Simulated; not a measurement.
Program: an electronic-structure code.

Input:

```yaml
accuracy: low
crystal:
  lattice:
    - [0.0, 4.203, 4.203]
    - [4.203, 0.0, 4.203]
    - [4.203, 4.203, 0.0]
  atoms:
    - { symbol: Mg, position: [-0.07007142, -0.02034959, 0.0364935] }
    - { symbol: O, position: [0.3270584, 0.24780293, 0.10481886] }
    - { symbol: Mg, position: [-0.02539622, -0.06900354, 0.6001164] }
    - { symbol: O, position: [0.22541755, 0.24969477, 0.72217535] }
    - { symbol: Mg, position: [-0.014202, 0.44554106, -0.04122801] }
    - { symbol: O, position: [0.20266648, 0.80334993, 0.25386112] }
    - { symbol: Mg, position: [0.06001614, 0.57024969, 0.48374662] }
    - { symbol: O, position: [0.27398803, 0.75783582, 0.7149603] }
    - { symbol: Mg, position: [0.50563134, -0.05201719, 0.01410695] }
    - { symbol: O, position: [0.62562126, 0.38946568, 0.19894815] }
    - { symbol: Mg, position: [0.4400885, 0.10308744, 0.4280722] }
    - { symbol: O, position: [0.70892623, 0.20777516, 0.7985202] }
    - { symbol: Mg, position: [0.49352864, 0.52256963, -0.06860515] }
    - { symbol: O, position: [0.68354997, 0.79364636, 0.27187866] }
    - { symbol: Mg, position: [0.4579208, 0.47581437, 0.54929563] }
    - { symbol: O, position: [0.74840156, 0.75120606, 0.74447066] }
    - { symbol: Au, position: [0.91075269, 0.3603528, 0.39049716], spin: 1.0 }
magnetization:
  spin_polarized: true
basis:
  ecutwfc: 420.0
kpoints:
  mp_grid: { grid: [2, 2, 2] }
hamiltonian:
  xc: lda
  pseudopotentials: { kind: paw, paw: { folder: soft_1 } }
scf:
  occupations: { method: fermi_dirac, width: 0.05 }
  lower_state_search: "off"
  max_iter: 93
md:
  timestep: -0.5
  n_steps: 25
  ensemble: nvt_langevin
  temperature: 2100.0
  initial_velocities: maxwell_boltzmann
  seed: 855596
  friction: 0.02
```

Launched with:

```bash
$ dft run input.yaml --threads 2 --pin off --max-ram 5120MiB --backend cpu --events-out ev --progress --plain --runs-dir out
```

Does this input run?

The input was rejected before any iteration.

```
Error: invalid value for `md.timestep`: must be finite and > 0; got -0.5 fs
```

Run time: a run of the LDA dynamics calculation behind this (17 atoms in its input) lasted 0.03 s of wall time on 2 threads of Arm Neoverse V1. The host was shared with other jobs. The program was a development build.
